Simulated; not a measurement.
# ZnBi3: the effect of target pressure

The system is ZnBi3.

```
CELL_PARAMETERS angstrom
4.87316 0.00000 0.00000
0.00000 4.87316 0.00000
0.00000 0.00000 4.87316
ATOMIC_POSITIONS crystal
Bi 0.50000 0.50000 0.00000
Bi 0.50000 0.00000 0.50000
Bi 0.00000 0.50000 0.50000
Zn 0.00000 0.00000 0.00000
```

The cell comes from a database or a generator and needn't be the stable form of this composition.

Alike in all runs:

```yaml
Program: an electronic-structure code
Task: relaxation of cell and atoms
Functional: PBE
Potentials_or_basis: built-in PAW
Cutoff: "420 eV (not typed: the program's choice for these potentials)"
k_mesh: 6 × 6 × 6
Occupations: fermi-dirac, width 0.05 eV
Spin: no spin polarisation
```

Each run relaxes the cell or the atoms first.

| target pressure | relaxed volume (Å³/atom) |
| --- | --- |
| 0 GPa | 28.93 |
| 2 GPa | ? |
| 5 GPa | 26.62 |
| 10 GPa | 25.04 |
| 20 GPa | 22.88 |
| 30 GPa | 21.42 |

Problem. What does the run with target pressure 2 GPa give?

Solution. Relaxed volume 27.85 Å³/atom.

Worked out: In Murnaghan's law V^(-B') rises as a straight line in P. The other rows fit best with B' = 4.1, V0 = 28.93 Å³/atom and B0 = 51 GPa, which gives 27.89 Å³/atom at 2 GPa, against the run's 27.85.

Caveats: the plane-wave basis is chosen anew once the cell has moved, so the energies of steps on either side of that aren't comparable; the volume moved by over 15 % (some runs).

Cost: 6 timed runs behind this (PBE cell relaxation; inputs of 4 atoms) took 5.5 to 19 s of wall time each (median 12 s), on 2 threads of Arm Neoverse V2. Launch command: `dft run input.yaml --threads 2 --pin off --max-ram 5632MiB --backend cpu --events-out ev --progress --plain --runs-dir out`. The hosts were shared with other jobs. The program was a development build.
